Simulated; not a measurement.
# C2HCl2FZr: one molecule under many settings

How do the results and run time of C2HCl2FZr respond when the settings are drawn wide?

Method: the settings change from run to run; program: unnamed code, Gaussian basis.

### Step 1. The molecule

An earlier PBE0-D4 in a triple-zeta def2 set relaxation fixed the geometry. Zr takes a core potential in def2 sets; no spin-orbit term is included.

SMILES `C#[C][Zr]([F])([Cl])[Cl]`, 7 atoms, charge 0, spin multiplicity 1.

Atoms are counted from 1 here; the program's logs count them from 0.

Bond lengths: C1–C2 1.215 Å, C1–H7 1.068 Å, C2–Zr3 2.158 Å, Zr3–F4 1.880 Å, Zr3–Cl5 2.327 Å, Zr3–Cl6 2.327 Å. Angles: C2–C1–H7 180.0°, C1–C2–Zr3 179.7°, C2–Zr3–F4 108.4°, C2–Zr3–Cl5 108.5°, C2–Zr3–Cl6 108.5°, F4–Zr3–Cl5 110.2°, F4–Zr3–Cl6 110.2°, Cl5–Zr3–Cl6 111.1°.

### Step 2. revPBE0/def2-TZVP

This run has unrestricted orbitals.

in.yaml

```yaml
crystal:
  periodic: [false, false, false]
  atoms:
    - {symbol: C, position_ang: [1.640440, -1.328483, 0.765260]}
    - {symbol: C, position_ang: [0.738204, -0.630677, 0.345722]}
    - {symbol: Zr, position_ang: [-0.869714, 0.598493, -0.403730]}
    - {symbol: F, position_ang: [-2.246925, -0.528660, -1.009404]}
    - {symbol: Cl, position_ang: [-0.055366, 1.885931, -2.162539]}
    - {symbol: Cl, position_ang: [-1.639837, 1.944738, 1.330820]}
    - {symbol: H, position_ang: [2.433188, -1.941342, 1.133850]}
basis:
  gaussian: {orbitals: def2-TZVP}
magnetization: {spin_polarized: true, initial_magnetization: 0}
hamiltonian: {xc: {name: revPBE0}}
output: {forces: true}
```

Started as:

```
$ dft run in.yaml --threads 4 --pin off --events-out ev --progress --plain --max-ram 10444MiB
```

What it wrote, shortened:

```text
Functional definition: revPBE0
  name "revPBE0"
  cite "Zhang & Yang, Phys. Rev. Lett. 80, 890 (1998) doi:10.1103/PhysRevLett.80.890"
  cite "Adamo & Barone, J. Chem. Phys. 110, 6158 (1999) doi:10.1063/1.478522"
  cite "Perdew, Burke & Ernzerhof, Phys. Rev. Lett. 77, 3865 (1996) doi:10.1103/PhysRevLett.77.3865"
[...]
1495 factors; their error is unknown
[...]
mean field -31134.66511368 eV, -1144.1778390936 hartree, gradient 4.4e-5 eV, S^2 0.000000; 0 other end points of the search recorded, 0 dependent functions left out
[...]
reference -31134.66517526 eV, -1144.1778413568 hartree; 34, 34 occupied and 179, 179 virtual orbitals, 1495 factors
Total energy: -31134.66517526 eV, -1144.1778413568 hartree
Atom 0 at     1.640440    -1.328483     0.765260 Å, force     0.159906    -0.126135     0.074426 eV/Å
Atom 1 at     0.738204    -0.630677     0.345722 Å, force    -0.066574     0.044176    -0.030839 eV/Å
Atom 2 at    -0.869714     0.598493    -0.403730 Å, force     0.020616     0.012940     0.008989 eV/Å
Atom 3 at    -2.246925    -0.528660    -1.009404 Å, force    -0.110158    -0.087726    -0.048466 eV/Å
Atom 4 at    -0.055366     1.885931    -2.162539 Å, force     0.044141     0.079895    -0.116374 eV/Å
Atom 5 at    -1.639837     1.944738     1.330820 Å, force    -0.057228     0.083497     0.107749 eV/Å
Atom 6 at     2.433188    -1.941342     1.133850 Å, force     0.009297    -0.006647     0.004516 eV/Å
Dipole moment:     0.253935    -0.211854     0.118448 e Å
```

Wall time 7 s (4 threads of Arm Neoverse V1, shared host); peak memory 0.84 GiB.

Largest force 0.217 eV/Å, dipole 1.69 D, ⟨S²⟩ 0.000.

### Step 3. SVWN5/STO-3G

This run has coordinates scaled by 0.96, finite nuclei.

in.yaml

```yaml
crystal:
  periodic: [false, false, false]
  atoms:
    - {symbol: C, position_ang: [1.574822, -1.275343, 0.734650]}
    - {symbol: C, position_ang: [0.708676, -0.605450, 0.331893]}
    - {symbol: Zr, position_ang: [-0.834925, 0.574553, -0.387580]}
    - {symbol: F, position_ang: [-2.157048, -0.507513, -0.969028]}
    - {symbol: Cl, position_ang: [-0.053152, 1.810494, -2.076038]}
    - {symbol: Cl, position_ang: [-1.574244, 1.866948, 1.277587]}
    - {symbol: H, position_ang: [2.335861, -1.863689, 1.088496]}
basis:
  gaussian: {orbitals: STO-3G, nuclear_model: gaussian}
hamiltonian: {xc: {name: SVWN5}}
output: {forces: true}
```

Same command.

What it wrote, shortened:

```text
Functional definition: SVWN5
  name "SVWN5"
  cite "Dirac, Proc. Camb. Phil. Soc. 26, 376 (1930) doi:10.1017/S0305004100016108"
  cite "Slater, Phys. Rev. 81, 385 (1951) doi:10.1103/PhysRev.81.385"
  cite "Vosko, Wilk & Nusair, Can. J. Phys. 58, 1200 (1980) doi:10.1139/p80-159"
[...]
744 factors; integrals over basis functions are off by at most 5.7e-5 eV
[...]
mean field -124655.70131059 eV, -4581.0125284950 hartree, gradient 5.8e-6 eV, S^2 0.000000; 0 other end points of the search recorded, 0 dependent functions left out
[...]
reference -124655.70133324 eV, -4581.0125293276 hartree; 48, 48 occupied and 13, 13 virtual orbitals, 744 factors
Total energy: -124655.70133324 eV, -4581.0125293276 hartree
Atom 0 at     1.574822    -1.275343     0.734650 Å, force     4.065454    -3.144021     1.890786 eV/Å
Atom 1 at     0.708676    -0.605450     0.331893 Å, force    -5.295013     3.878508    -2.457603 eV/Å
Atom 2 at    -0.834925     0.574553    -0.387580 Å, force     0.316161     0.427040     0.136796 eV/Å
Atom 3 at    -2.157048    -0.507513    -0.969028 Å, force    -1.313935    -1.159884    -0.576478 eV/Å
Atom 4 at    -0.053152     1.810494    -2.076038 Å, force     0.538614     0.868627    -1.342332 eV/Å
Atom 5 at    -1.574244     1.866948     1.277587 Å, force    -0.643493     0.912233     1.264637 eV/Å
Atom 6 at     2.335861    -1.863689     1.088496 Å, force     2.332213    -1.782504     1.084195 eV/Å
Dipole moment:    -0.104800    -0.411202    -0.040814 e Å
```

It took 0.8 s on 4 threads of Arm Neoverse V1, shared host.

Largest force 7.009 eV/Å, dipole 2.05 D.

### Step 4. wB97X/STO-3G

Set apart from the defaults: multiplicity 3.

in.yaml

```yaml
crystal:
  periodic: [false, false, false]
  atoms:
    - {symbol: C, position_ang: [1.640440, -1.328483, 0.765260]}
    - {symbol: C, position_ang: [0.738204, -0.630677, 0.345722]}
    - {symbol: Zr, position_ang: [-0.869714, 0.598493, -0.403730]}
    - {symbol: F, position_ang: [-2.246925, -0.528660, -1.009404]}
    - {symbol: Cl, position_ang: [-0.055366, 1.885931, -2.162539]}
    - {symbol: Cl, position_ang: [-1.639837, 1.944738, 1.330820]}
    - {symbol: H, position_ang: [2.433188, -1.941342, 1.133850]}
basis:
  gaussian: {orbitals: STO-3G}
magnetization: {spin_polarized: true, initial_magnetization: 2}
hamiltonian: {xc: {name: wB97X}}
output: {forces: true}
```

Same command.

What it wrote, shortened:

```text
Functional definition: wB97X
  name "wB97X"
  cite "Chai & Head-Gordon, J. Chem. Phys. 128, 084106 (2008) doi:10.1063/1.2834918"
  cite "Becke, J. Chem. Phys. 107, 8554 (1997) doi:10.1063/1.475007"
[...]
  # The coefficients of nought are those of the uniform gas.
[...]
      + exact_x_lr(omega)
[...]
      + integral(e_c_pw_opposite_spin*poly(b97_u_opposite, 1, cos1, cos2, cos3, cos4))
745 factors; integrals over basis functions are off by at most 5.6e-5 eV
194 factors; integrals over basis functions are off by at most 5.3e-7 eV
[...]
mean field -124891.58056318 eV, -4589.6809311430 hartree, gradient 7.0e-7 eV, S^2 2.004264; 4 other end points of the search recorded, 0 dependent functions left out
[...]
reference -124891.58054432 eV, -4589.6809304500 hartree; 49, 47 occupied and 12, 14 virtual orbitals, 745 factors
Total energy: -124891.58054432 eV, -4589.6809304500 hartree
Atom 0 at     1.640440    -1.328483     0.765260 Å, force     7.924269    -6.107297     3.685831 eV/Å
Atom 1 at     0.738204    -0.630677     0.345722 Å, force    -8.630055     6.509129    -4.012048 eV/Å
Atom 2 at    -0.869714     0.598493    -0.403730 Å, force    -0.852470    -1.001491    -0.369584 eV/Å
Atom 3 at    -2.246925    -0.528660    -1.009404 Å, force     0.976558     0.640529     0.432063 eV/Å
Atom 4 at    -0.055366     1.885931    -2.162539 Å, force     0.136252     0.168712    -0.225728 eV/Å
Atom 5 at    -1.639837     1.944738     1.330820 Å, force    -0.077524     0.176507     0.246659 eV/Å
Atom 6 at     2.433188    -1.941342     1.133850 Å, force     0.522971    -0.386089     0.242806 eV/Å
Dipole moment:     0.442761    -0.980201     0.216902 e Å
```

It took 24 s on 4 threads of Arm Neoverse V1, shared host; peak memory 0.48 GiB.

Largest force 11.530 eV/Å, dipole 5.27 D, ⟨S²⟩ 2.004.

### Step 5. MP2/def2-SVP

Set apart from the defaults: atoms shaken by 0.15 Å.

in.yaml

```yaml
crystal:
  periodic: [false, false, false]
  atoms:
    - {symbol: C, position_ang: [1.623874, -1.405262, 0.772801]}
    - {symbol: C, position_ang: [0.853730, -0.612691, 0.103813]}
    - {symbol: Zr, position_ang: [-1.078599, 0.741567, -0.586145]}
    - {symbol: F, position_ang: [-2.158703, -0.628913, -1.258418]}
    - {symbol: Cl, position_ang: [-0.146292, 1.952178, -2.063138]}
    - {symbol: Cl, position_ang: [-1.633780, 2.250382, 1.524440]}
    - {symbol: H, position_ang: [2.602387, -2.128262, 1.130081]}
basis:
  gaussian: {orbitals: def2-SVP}
hamiltonian: {xc: {name: HF}}
correlation: {method: mp2}
output: {forces: true}
```

The command is unchanged.

What it wrote, shortened:

```text
Functional definition: HF
  name "HF"
  cite "Fock, Z. Phys. 61, 126 (1930) doi:10.1007/BF01340294"
  parent pbe
[...]
1115 factors; integrals over basis functions are off by at most 1.0e-3 eV
[...]
mean field -31047.17762674 eV, -1140.9627332498 hartree, gradient 1.3e-6 eV, S^2 0.000000; 0 other end points of the search recorded, 0 dependent functions left out; unrestricted orbitals would lower it
[...]
13 core orbitals not correlated: weight in the atoms' cores, before any rotation towards them, 1.000 or more for the frozen orbitals, at most 0.000 for the correlated occupied ones
reference -31047.17762674 eV, -1140.9627332498 hartree; 21, 21 occupied and 80, 80 virtual orbitals, 1115 factors
second order -25.85155756 eV of doubles, -0.00000000 eV of singles
[...]
Total energy: -31073.02918430 eV, -1141.9127604672 hartree
Atom 0 at     1.623874    -1.405262     0.772801 Å, force     1.754651    -0.485606    -0.798179 eV/Å
Atom 1 at     0.853730    -0.612691     0.103813 Å, force    -0.446518    -0.424962     1.127505 eV/Å
Atom 2 at    -1.078599     0.741567    -0.586145 Å, force     0.749155    -2.490135     6.726373 eV/Å
Atom 3 at    -2.158703    -0.628913    -1.258418 Å, force    -0.548292    -0.034086    -0.314312 eV/Å
Atom 4 at    -0.146292     1.952178    -2.063138 Å, force     1.714746     2.512435    -3.264981 eV/Å
Atom 5 at    -1.633780     2.250382     1.524440 Å, force     0.368632    -1.626454    -2.361677 eV/Å
Atom 6 at     2.602387    -2.128262     1.130081 Å, force    -3.592374     2.548808    -1.114729 eV/Å
Dipole moment:    -0.091728     0.015245    -0.512112 e Å
```

Wall time 2.2 s (4 threads of Arm Neoverse V1, shared host); peak memory 0.28 GiB.

Largest force 7.212 eV/Å, dipole 2.50 D.

### Step 6. BLYP/def2-TZVP

Set apart from the defaults: atoms shaken by 0.08 Å, relativity set to scalar.

in.yaml

```yaml
crystal:
  periodic: [false, false, false]
  atoms:
    - {symbol: C, position_ang: [1.655793, -1.418873, 0.813232]}
    - {symbol: C, position_ang: [0.691029, -0.583238, 0.348170]}
    - {symbol: Zr, position_ang: [-0.943107, 0.715269, -0.438136]}
    - {symbol: F, position_ang: [-2.152744, -0.528277, -0.907911]}
    - {symbol: Cl, position_ang: [-0.105912, 2.004194, -2.175486]}
    - {symbol: Cl, position_ang: [-1.724820, 1.977733, 1.333394]}
    - {symbol: H, position_ang: [2.509969, -1.909516, 1.195801]}
basis:
  gaussian: {orbitals: def2-TZVP}
hamiltonian: {xc: {name: BLYP}, pseudopotentials: {relativity: scalar}}
output: {forces: true}
```

The command is unchanged.

What it wrote, shortened:

```text
Functional definition: BLYP
  name "BLYP"
  cite "Becke, Phys. Rev. A 38, 3098 (1988) doi:10.1103/PhysRevA.38.3098"
  cite "Lee, Yang & Parr, Phys. Rev. B 37, 785 (1988) doi:10.1103/PhysRevB.37.785"
[...]
1393 factors; their error is unknown
[...]
mean field -31209.83517235 eV, -1146.9402877979 hartree, gradient 5.7e-5 eV, S^2 0.000000; 0 other end points of the search recorded, 0 dependent functions left out
[...]
reference -31209.83560717 eV, -1146.9403037771 hartree; 34, 34 occupied and 179, 179 virtual orbitals, 1393 factors
Total energy: -31209.83560717 eV, -1146.9403037771 hartree
Relativity: scalar
Atom 0 at     1.655793    -1.418873     0.813232 Å, force    -6.208070     5.552522    -3.017024 eV/Å
Atom 1 at     0.691029    -0.583238     0.348170 Å, force     5.366010    -4.597124     2.559077 eV/Å
Atom 2 at    -0.943107     0.715269    -0.438136 Å, force     3.183707     0.910436     1.438741 eV/Å
Atom 3 at    -2.152744    -0.528277    -0.907911 Å, force    -2.651801    -2.355866    -1.156258 eV/Å
Atom 4 at    -0.105912     2.004194    -2.175486 Å, force     0.195790     0.440152    -0.692372 eV/Å
Atom 5 at    -1.724820     1.977733     1.333394 Å, force    -0.362921     0.516778     0.628926 eV/Å
Atom 6 at     2.509969    -1.909516     1.195801 Å, force     0.477285    -0.466899     0.238909 eV/Å
Dipole moment:     0.075958    -0.098294     0.011092 e Å
```

It took 3.1 s on 4 threads of Arm Neoverse V1, shared host; peak memory 0.29 GiB.

Largest force 8.859 eV/Å, dipole 0.60 D.

### Step 7. PBE0/def2-SVPD

in.yaml

```yaml
crystal:
  periodic: [false, false, false]
  atoms:
    - {symbol: C, position_ang: [1.640440, -1.328483, 0.765260]}
    - {symbol: C, position_ang: [0.738204, -0.630677, 0.345722]}
    - {symbol: Zr, position_ang: [-0.869714, 0.598493, -0.403730]}
    - {symbol: F, position_ang: [-2.246925, -0.528660, -1.009404]}
    - {symbol: Cl, position_ang: [-0.055366, 1.885931, -2.162539]}
    - {symbol: Cl, position_ang: [-1.639837, 1.944738, 1.330820]}
    - {symbol: H, position_ang: [2.433188, -1.941342, 1.133850]}
basis:
  gaussian: {orbitals: def2-SVPD}
hamiltonian: {xc: {name: PBE0}}
```

The command is unchanged.

What it wrote:

```text
Functional definition: PBE0
  name "PBE0"
  cite "Adamo & Barone, J. Chem. Phys. 110, 6158 (1999) doi:10.1063/1.478522"
  cite "Perdew, Burke & Ernzerhof, Phys. Rev. Lett. 77, 3865 (1996) doi:10.1103/PhysRevLett.77.3865"
  parent pbe
  parameter a = 0.25
  parameter kappa = 0.804
  parameter beta = 0.06672455060314922
  exchange = (1 - a)*pbe_x(kappa = kappa, mu = beta*pi^2/3) + a*exact_x
  correlation = pbe_c(beta = beta)
1515 factors; their error is unknown
mean field evaluation 1: about -31106.0943 eV, gradient 5.5e1 eV
mean field evaluation 2: about -31069.0167 eV, gradient 1.5e2 eV
mean field evaluation 4: about -31112.1339 eV, gradient 1.8e1 eV
mean field evaluation 8: about -31112.9396 eV, gradient 2.1e-1 eV
mean field evaluation 16: about -31113.1405 eV, gradient 1.3e-4 eV
mean field -31113.14049920 eV, -1143.3868241013 hartree, gradient 3.3e-5 eV, S^2 0.000000; 0 other end points of the search recorded, 0 dependent functions left out
reference -31113.14054742 eV, -1143.3868258737 hartree; 34, 34 occupied and 125, 125 virtual orbitals, 1515 factors
Total energy: -31113.14054742 eV, -1143.3868258737 hartree
```

It took 2.4 s on 4 threads of Arm Neoverse V1, shared host; peak memory 0.38 GiB.

### Step 8. B2PLYP/def2-TZVPD

Set apart from the defaults: the search for lower states set to full.

Edit in.yaml of step 7 so:

```diff
@@ -11,3 +11,4 @@
 basis:
-  gaussian: {orbitals: def2-SVPD}
-hamiltonian: {xc: {name: PBE0}}
+  gaussian: {orbitals: def2-TZVPD}
+hamiltonian: {xc: {name: B2PLYP}}
+scf: {lower_state_search: full}
```

Launched as before.

What it wrote, shortened:

```text
Functional definition: B2PLYP
  name "B2PLYP"
  cite "Grimme, J. Chem. Phys. 124, 034108 (2006) doi:10.1063/1.2148954"
  cite "Becke, Phys. Rev. A 38, 3098 (1988) doi:10.1103/PhysRevA.38.3098"
  cite "Lee, Yang & Parr, Phys. Rev. B 37, 785 (1988) doi:10.1103/PhysRevB.37.785"
[...]
1697 factors; integrals over basis functions are off by at most 7.1e-4 eV
[...]
mean field -31117.18774285 eV, -1143.5355575625 hartree, gradient 4.7e-6 eV, S^2 0.000000; 3 other end points of the search recorded, 0 dependent functions left out
13 core orbitals not correlated: weight in the atoms' cores, before any rotation towards them, 1.000 or more for the frozen orbitals, at most 0.000 for the correlated occupied ones
reference -31117.18796089 eV, -1143.5355655753 hartree; 21, 21 occupied and 221, 221 virtual orbitals, 1697 factors
second order -41.20669006 eV of doubles, -0.00000000 eV of singles
Total energy: -31128.31376721 eV, -1143.9444314160 hartree
```

Run time: 20 s. Hardware: 4 threads of Arm Neoverse V1, shared host; peak memory 0.87 GiB.

### Step 9. PBE/def2-TZVP

Set apart from the defaults: atoms shaken by 0.03 Å, a point charge of -1.00 e beside it, relativity set to scalar.

in.yaml

```yaml
crystal:
  periodic: [false, false, false]
  atoms:
    - {symbol: C, position_ang: [1.658386, -1.314433, 0.783047]}
    - {symbol: C, position_ang: [0.792217, -0.634525, 0.294159]}
    - {symbol: Zr, position_ang: [-0.906483, 0.571648, -0.365638]}
    - {symbol: F, position_ang: [-2.247457, -0.554623, -1.004084]}
    - {symbol: Cl, position_ang: [-0.082398, 1.929805, -2.114993]}
    - {symbol: Cl, position_ang: [-1.660198, 1.954159, 1.336357]}
    - {symbol: H, position_ang: [2.421607, -1.889127, 1.108946]}
basis:
  gaussian: {orbitals: def2-TZVP, point_charges: [{charge: -1.00, position_ang: [5.044, 0.747, -0.229]}]}
hamiltonian: {xc: {name: PBE}, pseudopotentials: {relativity: scalar}}
output: {forces: true}
```

Same command.

What it wrote, shortened:

```text
Functional definition: PBE
  name "PBE"
  cite "Perdew, Burke & Ernzerhof, Phys. Rev. Lett. 77, 3865 (1996) doi:10.1103/PhysRevLett.77.3865"
  parent pbe
[...]
1393 factors; their error is unknown
[...]
mean field -31197.10840613 eV, -1146.4725877658 hartree, gradient 3.3e-5 eV, S^2 0.000000; 0 other end points of the search recorded, 0 dependent functions left out
[...]
reference -31197.10847448 eV, -1146.4725902774 hartree; 34, 34 occupied and 179, 179 virtual orbitals, 1393 factors
Total energy: -31197.10847448 eV, -1146.4725902774 hartree
Relativity: scalar
Atom 0 at     1.658386    -1.314433     0.783047 Å, force    -0.523722     0.372349    -0.299800 eV/Å
Atom 1 at     0.792217    -0.634525     0.294159 Å, force    -2.384631     1.471032    -0.817591 eV/Å
Atom 2 at    -0.906483     0.571648    -0.365638 Å, force     2.150449     0.471309    -0.229606 eV/Å
Atom 3 at    -2.247457    -0.554623    -1.004084 Å, force    -0.959479    -0.752035    -0.374875 eV/Å
Atom 4 at    -0.082398     1.929805    -2.114993 Å, force    -0.260714    -0.214362     0.202348 eV/Å
Atom 5 at    -1.660198     1.954159     1.336357 Å, force    -0.281536     0.254196     0.466446 eV/Å
Atom 6 at     2.421607    -1.889127     1.108946 Å, force     2.298302    -1.517885     1.002192 eV/Å
Dipole moment:     0.537651    -0.299794     0.171947 e Å
```

It took 2.9 s on 4 threads of Arm Neoverse V1, shared host; peak memory 0.29 GiB.

Largest force 2.931 eV/Å, dipole 3.07 D.

### Step 10. B3LYP5/ANO-RCC-VTZP

Set apart from the defaults: charge +1, multiplicity 2, coordinates scaled by 1.25, a grid of angular degree 23.

in.yaml

```yaml
crystal:
  periodic: [false, false, false]
  atoms:
    - {symbol: C, position_ang: [2.050550, -1.660604, 0.956575]}
    - {symbol: C, position_ang: [0.922755, -0.788347, 0.432153]}
    - {symbol: Zr, position_ang: [-1.087142, 0.748116, -0.504662]}
    - {symbol: F, position_ang: [-2.808656, -0.660825, -1.261755]}
    - {symbol: Cl, position_ang: [-0.069208, 2.357414, -2.703174]}
    - {symbol: Cl, position_ang: [-2.049796, 2.430922, 1.663525]}
    - {symbol: H, position_ang: [3.041485, -2.426678, 1.417313]}
basis:
  gaussian: {orbitals: ANO-RCC-VTZP, final_grid: {core_spheres: 8, valence_spheres: 7, degree: 23}}
total_charge: 1
magnetization: {spin_polarized: true, initial_magnetization: 1}
hamiltonian: {xc: {name: B3LYP5}}
output: {forces: true}
```

The command is unchanged.

What it wrote, shortened:

```text
Functional definition: B3LYP5
  name "B3LYP5"
  cite "Stephens, Devlin, Chabalowski & Frisch, J. Phys. Chem. 98, 11623 (1994) doi:10.1021/j100096a001"
  cite "Becke, Phys. Rev. A 38, 3098 (1988) doi:10.1103/PhysRevA.38.3098"
  cite "Lee, Yang & Parr, Phys. Rev. B 37, 785 (1988) doi:10.1103/PhysRevB.37.785"
  cite "Vosko, Wilk & Nusair, Can. J. Phys. 58, 1200 (1980) doi:10.1139/p80-159"
[...]
2057 factors; their error is unknown
[...]
mean field -127831.22478431 eV, -4697.7108637070 hartree, gradient 7.6e-9 eV, S^2 0.760594; 10 other end points of the search recorded, 0 dependent functions left out
[...]
reference -127831.22514341 eV, -4697.7108769037 hartree; 48, 47 occupied and 192, 193 virtual orbitals, 2057 factors
Total energy: -127831.22514341 eV, -4697.7108769037 hartree
Relativity: scalar
Atom 0 at     2.050550    -1.660604     0.956575 Å, force    -4.090344     3.168561    -1.902045 eV/Å
Atom 1 at     0.922755    -0.788347     0.432153 Å, force     6.142410    -4.719647     2.853446 eV/Å
Atom 2 at    -1.087142     0.748116    -0.504662 Å, force    -2.719850     0.200070    -1.237018 eV/Å
Atom 3 at    -2.808656    -0.660825    -1.261755 Å, force     3.946796     3.126591     1.737468 eV/Å
Atom 4 at    -0.069208     2.357414    -2.703174 Å, force    -1.255016    -2.136455     2.913011 eV/Å
Atom 5 at    -2.049796     2.430922     1.663525 Å, force     1.337213    -2.232673    -2.802279 eV/Å
Atom 6 at     3.041485    -2.426678     1.417313 Å, force    -3.361209     2.593553    -1.562583 eV/Å
Dipole moment:     1.897947    -1.377658     0.882872 e Å
```

Wall time 2.5 min (4 threads of Arm Neoverse V1, shared host); peak memory 2.3 GiB.

Largest force 8.255 eV/Å, ⟨S²⟩ 0.761.

### Step 11. The runs in one table

```
              level  charge  multiplicity              geometry  functions  energy (eV)     time
  revPBE0/def2-TZVP       0             1               relaxed        213   -31134.665      7 s
       SVWN5/STO-3G       0             1                scaled         61  -124655.701    0.8 s
       wB97X/STO-3G       0             3               relaxed         61  -124891.581     24 s
       MP2/def2-SVP       0             1                shaken        114   -31073.029    2.2 s
     BLYP/def2-TZVP       0             1                shaken        213   -31209.836    3.1 s
     PBE0/def2-SVPD       0             1               relaxed        159   -31113.141    2.4 s
  B2PLYP/def2-TZVPD       0             1               relaxed        255   -31128.314     20 s
      PBE/def2-TZVP       0             1  shaken, point charge        213   -31197.108    2.9 s
B3LYP5/ANO-RCC-VTZP       1             2                scaled        240  -127831.225  2.5 min
```

### Step 12. Outcome

| quantity | value |
| --- | --- |
| runs | 9 |
| quickest | SVWN5/STO-3G, 0.8 s |
| slowest | B3LYP5/ANO-RCC-VTZP, 2.5 min |
| spread of total energies, same state and geometry | 21.5 eV |

**Reading.** Run time spans a factor of 189, from SVWN5/STO-3G to B3LYP5/ANO-RCC-VTZP. The jobs differ in tasks and options as well as level. At the PBE0-D4/def2-TZVP geometry and in the same state, runs without warnings or point charges leave forces up to 0.22 eV/Å (revPBE0/def2-TZVP), against 8.9 eV/Å where the atoms were moved.
